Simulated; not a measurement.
# C4H11BO: one molecule under many settings

Aim: run C4H11BO under a spread of inputs, and see what each costs and gives.

The runs use an electronic-structure code, Gaussian basis; the settings change from run to run.

### Step 1. The geometry

The structure was relaxed beforehand with PBE0-D4 in a triple-zeta def2 set.

SMILES `BOC(C)(C)C`, 17 atoms, charge 0, spin multiplicity 1.

Atoms are counted from 1 here; the program's logs count them from 0.

Bond lengths: B1–O2 1.337 Å, B1–H7 1.199 Å, B1–H8 1.200 Å, O2–C3 1.441 Å, C3–C4 1.517 Å, C3–C5 1.520 Å, C3–C6 1.520 Å, C4–H9 1.092 Å, C4–H10 1.092 Å, C4–H11 1.091 Å, C5–H12 1.092 Å, C5–H13 1.091 Å, C5–H14 1.092 Å, C6–H15 1.091 Å, C6–H16 1.092 Å, C6–H17 1.092 Å. Angles: O2–B1–H7 115.8°, O2–B1–H8 122.8°, H7–B1–H8 121.4°, B1–O2–C3 128.4°, O2–C3–C4 113.2°, O2–C3–C5 105.7°, O2–C3–C6 105.6°, C4–C3–C5 110.7°, C4–C3–C6 110.7°, C5–C3–C6 110.7°, C3–C4–H9 111.6°, C3–C4–H10 108.8°, C3–C4–H11 111.7°, H9–C4–H10 108.2°, H9–C4–H11 108.3°, H10–C4–H11 108.1°, C3–C5–H12 110.5°, C3–C5–H13 110.2° and more.

### Step 2. revPBE0/pcseg-2

This run has atoms shaken by 0.08 Å, a grid of angular degree 11, D4 dispersion.

in.yaml reads:

```yaml
crystal:
  periodic: [false, false, false]
  atoms:
    - {symbol: B, position_ang: [-0.658049, -2.039930, 0.051467]}
    - {symbol: O, position_ang: [-0.162588, -1.056952, 0.837291]}
    - {symbol: C, position_ang: [0.072027, 0.072861, 0.107412]}
    - {symbol: C, position_ang: [-0.125090, 0.144455, -1.185587]}
    - {symbol: C, position_ang: [1.568782, 0.508850, 0.508546]}
    - {symbol: C, position_ang: [-0.837524, 1.142341, 0.817522]}
    - {symbol: H, position_ang: [-0.846465, -3.043357, 0.745685]}
    - {symbol: H, position_ang: [-0.833833, -2.219952, -1.162377]}
    - {symbol: H, position_ang: [-0.988868, -0.077957, -1.762147]}
    - {symbol: H, position_ang: [0.289405, 1.133521, -1.759393]}
    - {symbol: H, position_ang: [0.708819, -0.560154, -1.766731]}
    - {symbol: H, position_ang: [1.827826, 1.334187, 0.266153]}
    - {symbol: H, position_ang: [1.679691, 0.287093, 1.574227]}
    - {symbol: H, position_ang: [2.175495, -0.293276, 0.011518]}
    - {symbol: H, position_ang: [-0.823874, 1.100265, 1.801070]}
    - {symbol: H, position_ang: [-1.932889, 0.973548, 0.430015]}
    - {symbol: H, position_ang: [-0.562967, 2.263192, 0.450279]}
basis:
  gaussian: {orbitals: pcseg-2, final_grid: {core_spheres: 5, valence_spheres: 4, degree: 11}}
hamiltonian: {xc: {name: revPBE0}, dispersion: d4}
output: {forces: true}
```

The run is started by

```sh
$ dft run in.yaml --threads 4 --pin off --events-out ev --progress --plain --max-ram 11315MiB
```

Output:

```text
Functional definition: revPBE0
  name "revPBE0"
  cite "Zhang & Yang, Phys. Rev. Lett. 80, 890 (1998) doi:10.1103/PhysRevLett.80.890"
  cite "Adamo & Barone, J. Chem. Phys. 110, 6158 (1999) doi:10.1063/1.478522"
  cite "Perdew, Burke & Ernzerhof, Phys. Rev. Lett. 77, 3865 (1996) doi:10.1103/PhysRevLett.77.3865"
  parameter a = 0.25
  parameter kappa = 1.245
  parameter beta = 0.06672455060314922
  exchange = (1 - a)*pbe_x(kappa = kappa, mu = beta*pi^2/3) + a*exact_x
  correlation = pbe_c(beta = beta)
1544 factors; their error is unknown
mean field evaluation 1: about -7033.4810 eV, gradient 7.8e1 eV
mean field evaluation 2: about -7019.1992 eV, gradient 1.1e2 eV
mean field evaluation 4: about -7047.4220 eV, gradient 6.7e0 eV
mean field evaluation 8: about -7047.5194 eV, gradient 1.9e0 eV
mean field evaluation 16: about -7047.4889 eV, gradient 1.2e-2 eV
mean field -7047.48887145 eV, -258.9904390664 hartree, gradient 5.7e-5 eV, S^2 0.000000; 0 other end points of the search recorded, 0 dependent functions left out
the calculation of the forces begins
reference -7047.48894415 eV, -258.9904417378 hartree; 24, 24 occupied and 310, 310 virtual orbitals, 1544 factors
Total energy: -7048.32004525 eV, -259.0209841401 hartree
Atom 0 at    -0.658049    -2.039930     0.051467 Å, force    -0.086944    -3.192465     1.403109 eV/Å
Atom 1 at    -0.162588    -1.056952     0.837291 Å, force    -1.024055    -2.307650    -1.850072 eV/Å
Atom 2 at     0.072027     0.072861     0.107412 Å, force     2.429384     5.847933     9.975655 eV/Å
Atom 3 at    -0.125090     0.144455    -1.185587 Å, force     4.050439     0.617598   -13.237742 eV/Å
Atom 4 at     1.568782     0.508850     0.508546 Å, force    -3.971328   -12.661487     2.335881 eV/Å
Atom 5 at    -0.837524     1.142341     0.817522 Å, force    -1.740107     2.335790    -6.803355 eV/Å
Atom 6 at    -0.846465    -3.043357     0.745685 Å, force    -0.145665     0.429451    -0.488662 eV/Å
Atom 7 at    -0.833833    -2.219952    -1.162377 Å, force     0.123660     0.824299     0.952054 eV/Å
Atom 8 at    -0.988868    -0.077957    -1.762147 Å, force    -1.290496    -0.323611     0.503475 eV/Å
Atom 9 at     0.289405     1.133521    -1.759393 Å, force    -1.169306    -1.749117     2.183132 eV/Å
Atom 10 at     0.708819    -0.560154    -1.766731 Å, force    -1.942603     1.048220     1.421199 eV/Å
Atom 11 at     1.827826     1.334187     0.266153 Å, force     3.233414    10.501851    -3.055938 eV/Å
Atom 12 at     1.679691     0.287093     1.574227 Å, force    -0.054550     0.354853    -0.051849 eV/Å
Atom 13 at     2.175495    -0.293276     0.011518 Å, force    -0.037139     0.839116     0.202629 eV/Å
Atom 14 at    -0.823874     1.100265     1.801070 Å, force     0.286379    -0.257322     4.713139 eV/Å
Atom 15 at    -1.932889     0.973548     0.430015 Å, force     1.884565     0.266555     0.896476 eV/Å
Atom 16 at    -0.562967     2.263192     0.450279 Å, force    -0.545647    -2.574014     0.900868 eV/Å
Dipole moment:     0.065790     0.348465    -0.237197 e Å
```

Wall time 6 s (4 threads of Arm Neoverse V2, shared host); peak memory 1.2 GiB.

Largest force 13.857 eV/Å, dipole 2.05 D.

### Step 3. revPBE/pcseg-2

in.yaml reads:

```yaml
crystal:
  periodic: [false, false, false]
  atoms:
    - {symbol: B, position_ang: [-0.720823, -2.182194, 0.098995]}
    - {symbol: O, position_ang: [-0.324264, -1.065522, 0.717123]}
    - {symbol: C, position_ang: [0.067646, 0.191341, 0.132064]}
    - {symbol: C, position_ang: [-0.027401, 0.200500, -1.381828]}
    - {symbol: C, position_ang: [1.500565, 0.426313, 0.581487]}
    - {symbol: C, position_ang: [-0.862955, 1.231560, 0.733955]}
    - {symbol: H, position_ang: [-0.994306, -3.104931, 0.813843]}
    - {symbol: H, position_ang: [-0.803116, -2.270056, -1.094534]}
    - {symbol: H, position_ang: [-1.047222, 0.011826, -1.722174]}
    - {symbol: H, position_ang: [0.277006, 1.183266, -1.747618]}
    - {symbol: H, position_ang: [0.627477, -0.547557, -1.831997]}
    - {symbol: H, position_ang: [1.850542, 1.405960, 0.249669]}
    - {symbol: H, position_ang: [1.566275, 0.382180, 1.669906]}
    - {symbol: H, position_ang: [2.162004, -0.336286, 0.164652]}
    - {symbol: H, position_ang: [-0.816215, 1.193583, 1.823573]}
    - {symbol: H, position_ang: [-1.894232, 1.045782, 0.426278]}
    - {symbol: H, position_ang: [-0.579880, 2.234031, 0.406605]}
basis:
  gaussian: {orbitals: pcseg-2}
hamiltonian: {xc: {name: revPBE}}
output: {forces: true}
```

Launched as before.

Output:

```text
Functional definition: revPBE
  name "revPBE"
  cite "Zhang & Yang, Phys. Rev. Lett. 80, 890 (1998) doi:10.1103/PhysRevLett.80.890"
  cite "Perdew, Burke & Ernzerhof, Phys. Rev. Lett. 77, 3865 (1996) doi:10.1103/PhysRevLett.77.3865"
  parameter kappa = 1.245
  parameter beta = 0.06672455060314922
  exchange = pbe_x(kappa = kappa, mu = beta*pi^2/3)
  correlation = pbe_c(beta = beta)
1544 factors; their error is unknown
mean field evaluation 1: about -7032.8468 eV, gradient 9.2e1 eV
mean field evaluation 2: about -6983.9557 eV, gradient 1.6e2 eV
mean field evaluation 4: about -7051.8964 eV, gradient 1.4e1 eV
mean field evaluation 8: about -7052.2564 eV, gradient 3.4e-1 eV
mean field evaluation 16: about -7052.1598 eV, gradient 1.3e-2 eV
mean field -7052.15983420 eV, -259.1620937814 hartree, gradient 2.9e-5 eV, S^2 0.000000; 0 other end points of the search recorded, 0 dependent functions left out
the calculation of the forces begins
reference -7052.15991384 eV, -259.1620967080 hartree; 24, 24 occupied and 310, 310 virtual orbitals, 1544 factors
Total energy: -7052.15991384 eV, -259.1620967080 hartree
Atom 0 at    -0.720823    -2.182194     0.098995 Å, force    -0.167882    -0.468429    -0.241686 eV/Å
Atom 1 at    -0.324264    -1.065522     0.717123 Å, force    -0.042376    -0.215780     0.633802 eV/Å
Atom 2 at     0.067646     0.191341     0.132064 Å, force     0.076038     0.258184    -0.185633 eV/Å
Atom 3 at    -0.027401     0.200500    -1.381828 Å, force    -0.004440     0.042847    -0.287423 eV/Å
Atom 4 at     1.500565     0.426313     0.581487 Å, force     0.285201     0.049725     0.091449 eV/Å
Atom 5 at    -0.862955     1.231560     0.733955 Å, force    -0.182744     0.209696     0.121523 eV/Å
Atom 6 at    -0.994306    -3.104931     0.813843 Å, force    -0.038472    -0.132566     0.107212 eV/Å
Atom 7 at    -0.803116    -2.270056    -1.094534 Å, force    -0.025499    -0.060483    -0.140607 eV/Å
Atom 8 at    -1.047222     0.011826    -1.722174 Å, force    -0.200951    -0.028621    -0.104208 eV/Å
Atom 9 at     0.277006     1.183266    -1.747618 Å, force     0.058629     0.197853    -0.116856 eV/Å
Atom 10 at     0.627477    -0.547557    -1.831997 Å, force     0.130145    -0.139204    -0.126146 eV/Å
Atom 11 at     1.850542     1.405960     0.249669 Å, force     0.102425     0.198524    -0.054648 eV/Å
Atom 12 at     1.566275     0.382180     1.669906 Å, force     0.053533    -0.000830     0.234350 eV/Å
Atom 13 at     2.162004    -0.336286     0.164652 Å, force     0.170460    -0.146322    -0.072786 eV/Å
Atom 14 at    -0.816215     1.193583     1.823573 Å, force    -0.015493     0.022232     0.238820 eV/Å
Atom 15 at    -1.894232     1.045782     0.426278 Å, force    -0.232153    -0.009349    -0.047072 eV/Å
Atom 16 at    -0.579880     2.234031     0.406605 Å, force     0.033579     0.222524    -0.050091 eV/Å
Dipole moment:     0.122860     0.388375    -0.148685 e Å
```

It took 4.3 s on 4 threads of Arm Neoverse V2, shared host; peak memory 0.49 GiB.

Largest force 0.671 eV/Å, dipole 2.08 D.

### Step 4. B2PLYP/cc-pVDZ

in.yaml: that of step 3 with these lines changed.

```diff
@@ -21,4 +21,3 @@
 basis:
-  gaussian: {orbitals: pcseg-2}
-hamiltonian: {xc: {name: revPBE}}
-output: {forces: true}
+  gaussian: {orbitals: cc-pVDZ}
+hamiltonian: {xc: {name: B2PLYP}}
```

The command is unchanged.

Output:

```text
Functional definition: B2PLYP
  name "B2PLYP"
  cite "Grimme, J. Chem. Phys. 124, 034108 (2006) doi:10.1063/1.2148954"
  cite "Becke, Phys. Rev. A 38, 3098 (1988) doi:10.1103/PhysRevA.38.3098"
  cite "Lee, Yang & Parr, Phys. Rev. B 37, 785 (1988) doi:10.1103/PhysRevB.37.785"
  parameter a = 0.53
  parameter c = 0.27
  exchange = (1 - a)*b88_x + a*exact_x
  correlation = (1 - c)*lyp_c + c*(mp2_os + mp2_ss)
1254 factors; integrals over basis functions are off by at most 1.2e-3 eV
mean field evaluation 1: about -7030.0751 eV, gradient 5.0e1 eV
mean field evaluation 2: about -7030.8837 eV, gradient 5.0e1 eV
mean field evaluation 4: about -7036.4469 eV, gradient 8.1e0 eV
mean field evaluation 8: about -7036.5746 eV, gradient 4.1e-1 eV
mean field evaluation 16: about -7036.5750 eV, gradient 5.9e-5 eV
mean field -7036.57502403 eV, -258.5893625714 hartree, gradient 3.8e-6 eV, S^2 0.000000; 0 other end points of the search recorded, 0 dependent functions left out
6 core orbitals not correlated: weight in the atoms' cores, before any rotation towards them, 1.000 or more for the frozen orbitals, at most 0.000 for the correlated occupied ones
reference -7036.57519690 eV, -258.5893689240 hartree; 18, 18 occupied and 115, 115 virtual orbitals, 1254 factors
second order -28.31482672 eV of doubles, -0.00000000 eV of singles
Total energy: -7044.22020011 eV, -258.8703176102 hartree
```

It took 3 s on 4 threads of Arm Neoverse V2, shared host; peak memory 0.32 GiB.

### Step 5. CAM-B3LYP/cc-pVDZ

Options: D3(BJ) with three-body dispersion.

in.yaml: that of step 4 with these lines changed.

```diff
@@ -22,2 +22,2 @@
   gaussian: {orbitals: cc-pVDZ}
-hamiltonian: {xc: {name: B2PLYP}}
+hamiltonian: {xc: {name: CAM-B3LYP}, dispersion: d3bjatm}
```

The command is unchanged.

Output:

```text
Functional definition: CAM-B3LYP
  name "CAM-B3LYP"
  cite "Yanai, Tew & Handy, Chem. Phys. Lett. 393, 51 (2004) doi:10.1016/j.cplett.2004.06.011"
  cite "Iikura, Tsuneda, Yanai & Hirao, J. Chem. Phys. 115, 3540 (2001) doi:10.1063/1.1383587"
  cite "Becke, Phys. Rev. A 38, 3098 (1988) doi:10.1103/PhysRevA.38.3098"
  cite "Lee, Yang & Parr, Phys. Rev. B 37, 785 (1988) doi:10.1103/PhysRevB.37.785"
  cite "Vosko, Wilk & Nusair, Can. J. Phys. 58, 1200 (1980) doi:10.1139/p80-159"
  parameter alpha = 0.19
  parameter beta = 0.46
  parameter omega = 0.33/bohr
  parameter ac = 0.81
  # Exact exchange under (alpha + beta erf(omega r))/r, Becke's under what is left of 1/r.
  exchange = (1 - alpha - beta)*b88_x + beta*b88_x_sr(omega) + alpha*exact_x + beta*exact_x_lr(omega)
  correlation = (1 - ac)*vwn5_c + ac*lyp_c
1647 factors; their error is unknown
491 factors; integrals over basis functions are off by at most 1.1e-5 eV
mean field evaluation 1: about -7041.4994 eV, gradient 5.5e1 eV
mean field evaluation 2: about -7041.6929 eV, gradient 5.7e1 eV
mean field evaluation 4: about -7048.2441 eV, gradient 2.0e0 eV
mean field evaluation 8: about -7048.2550 eV, gradient 3.0e-2 eV
mean field evaluation 16: about -7048.2151 eV, gradient 3.7e-5 eV
mean field -7048.21505041 eV, -259.0171256510 hartree, gradient 3.7e-5 eV, S^2 0.000000; 0 other end points of the search recorded, 0 dependent functions left out
reference -7048.21518089 eV, -259.0171304457 hartree; 24, 24 occupied and 115, 115 virtual orbitals, 1647 factors
Total energy: -7048.48859146 eV, -259.0271780992 hartree
```

It took 1.9 s on 4 threads of Arm Neoverse V2, shared host; peak memory 0.34 GiB.

### Step 6. B2GP-PLYP/6-31G

This run has atoms shaken by 0.08 Å, high accuracy, the search for lower states set to off.

in.yaml reads:

```yaml
crystal:
  periodic: [false, false, false]
  atoms:
    - {symbol: B, position_ang: [-0.655023, -2.170104, 0.082918]}
    - {symbol: O, position_ang: [-0.146880, -1.069345, 0.811518]}
    - {symbol: C, position_ang: [0.093606, 0.124616, 0.094117]}
    - {symbol: C, position_ang: [-0.160573, 0.174751, -1.537255]}
    - {symbol: C, position_ang: [1.574316, 0.336320, 0.652069]}
    - {symbol: C, position_ang: [-0.817758, 1.310231, 0.733566]}
    - {symbol: H, position_ang: [-0.972750, -3.273863, 0.927076]}
    - {symbol: H, position_ang: [-0.853782, -2.168298, -1.031928]}
    - {symbol: H, position_ang: [-1.064116, -0.034527, -1.603420]}
    - {symbol: H, position_ang: [0.306595, 1.214685, -1.694315]}
    - {symbol: H, position_ang: [0.565833, -0.551990, -1.827176]}
    - {symbol: H, position_ang: [1.916114, 1.397158, 0.219893]}
    - {symbol: H, position_ang: [1.611958, 0.249823, 1.643680]}
    - {symbol: H, position_ang: [2.418800, -0.358558, 0.175056]}
    - {symbol: H, position_ang: [-0.851197, 1.263463, 1.868796]}
    - {symbol: H, position_ang: [-2.007344, 1.188594, 0.378088]}
    - {symbol: H, position_ang: [-0.501238, 2.094711, 0.265989]}
basis:
  gaussian: {orbitals: 6-31G}
hamiltonian: {xc: {name: B2GP-PLYP}}
accuracy: high
scf: {lower_state_search: off}
output: {forces: true}
```

Same command.

Output:

```text
Functional definition: B2GP-PLYP
  name "B2GP-PLYP"
  cite "Karton, Tarnopolsky, Lamère, Schatz & Martin, J. Phys. Chem. A 112, 12868 (2008) doi:10.1021/jp801805p"
  cite "Becke, Phys. Rev. A 38, 3098 (1988) doi:10.1103/PhysRevA.38.3098"
  cite "Lee, Yang & Parr, Phys. Rev. B 37, 785 (1988) doi:10.1103/PhysRevB.37.785"
  parameter a = 0.65
  parameter c = 0.36
  exchange = (1 - a)*b88_x + a*exact_x
  correlation = (1 - c)*lyp_c + c*(mp2_os + mp2_ss)
these checks for a lower state are left out or cut short: starts, cluster_reference, orbital_swaps, neighbouring_geometries, increment
2115 factors; integrals over basis functions are off by at most 3.6e-9 eV
mean field evaluation 1: about -7021.8554 eV, gradient 4.2e1 eV
mean field evaluation 2: about -7021.8391 eV, gradient 4.2e1 eV
mean field evaluation 4: about -7026.0106 eV, gradient 6.3e0 eV
mean field evaluation 8: about -7026.0889 eV, gradient 2.1e-1 eV
mean field evaluation 16: about -7026.0891 eV, gradient 1.2e-5 eV
mean field -7026.08906289 eV, -258.2040106071 hartree, gradient 5.6e-8 eV, S^2 0.000000; 0 other end points of the search recorded, 0 dependent functions left out
6 core orbitals not correlated: weight in the atoms' cores, before any rotation towards them, 1.000 or more for the frozen orbitals, at most 0.000 for the correlated occupied ones
reference -7026.08908365 eV, -258.2040113700 hartree; 18, 18 occupied and 52, 52 virtual orbitals, 2115 factors
second order -18.08774835 eV of doubles, -0.00000000 eV of singles
the calculation of the forces begins
Total energy: -7032.60067306 eV, -258.4433078670 hartree
Atom 0 at    -0.655023    -2.170104     0.082918 Å, force    -0.309207    -2.060749     5.213430 eV/Å
Atom 1 at    -0.146880    -1.069345     0.811518 Å, force    -2.610723    -3.667403    -1.601887 eV/Å
Atom 2 at     0.093606     0.124616     0.094117 Å, force     1.078614     3.235402     1.328496 eV/Å
Atom 3 at    -0.160573     0.174751    -1.537255 Å, force    11.058660     3.186807     5.212443 eV/Å
Atom 4 at     1.574316     0.336320     0.652069 Å, force     1.874181     2.469630    -8.303940 eV/Å
Atom 5 at    -0.817758     1.310231     0.733566 Å, force    -4.442496    -7.129096     1.801377 eV/Å
Atom 6 at    -0.972750    -3.273863     0.927076 Å, force     0.821796     2.428090    -2.100124 eV/Å
Atom 7 at    -0.853782    -2.168298    -1.031928 Å, force    -0.225467    -0.065343    -1.475900 eV/Å
Atom 8 at    -1.064116    -0.034527    -1.603420 Å, force    -8.610339    -1.403887    -1.897702 eV/Å
Atom 9 at     0.306595     1.214685    -1.694315 Å, force    -1.548501    -1.482519    -0.695689 eV/Å
Atom 10 at     0.565833    -0.551990    -1.827176 Å, force     0.063032    -0.622763    -1.359991 eV/Å
Atom 11 at     1.916114     1.397158     0.219893 Å, force    -0.458082    -1.845091     1.525052 eV/Å
Atom 12 at     1.611958     0.249823     1.643680 Å, force    -0.056765    -0.075807     4.176214 eV/Å
Atom 13 at     2.418800    -0.358558     0.175056 Å, force    -2.197880     0.924138     0.873435 eV/Å
Atom 14 at    -0.851197     1.263463     1.868796 Å, force     0.478229     0.427522    -1.553008 eV/Å
Atom 15 at    -2.007344     1.188594     0.378088 Å, force     3.057560     0.004100     0.878177 eV/Å
Atom 16 at    -0.501238     2.094711     0.265989 Å, force     2.027387     5.676969    -2.020383 eV/Å
Dipole moment:     0.075351     0.341365    -0.297030 e Å
Checks for a lower state left out: starts, cluster_reference, orbital_swaps, neighbouring_geometries, increment
```

Wall time 11 s (4 threads of Arm Neoverse V2, shared host); peak memory 0.33 GiB.

Largest force 12.634 eV/Å, dipole 2.20 D.

(Continued in part 2 of 2.)
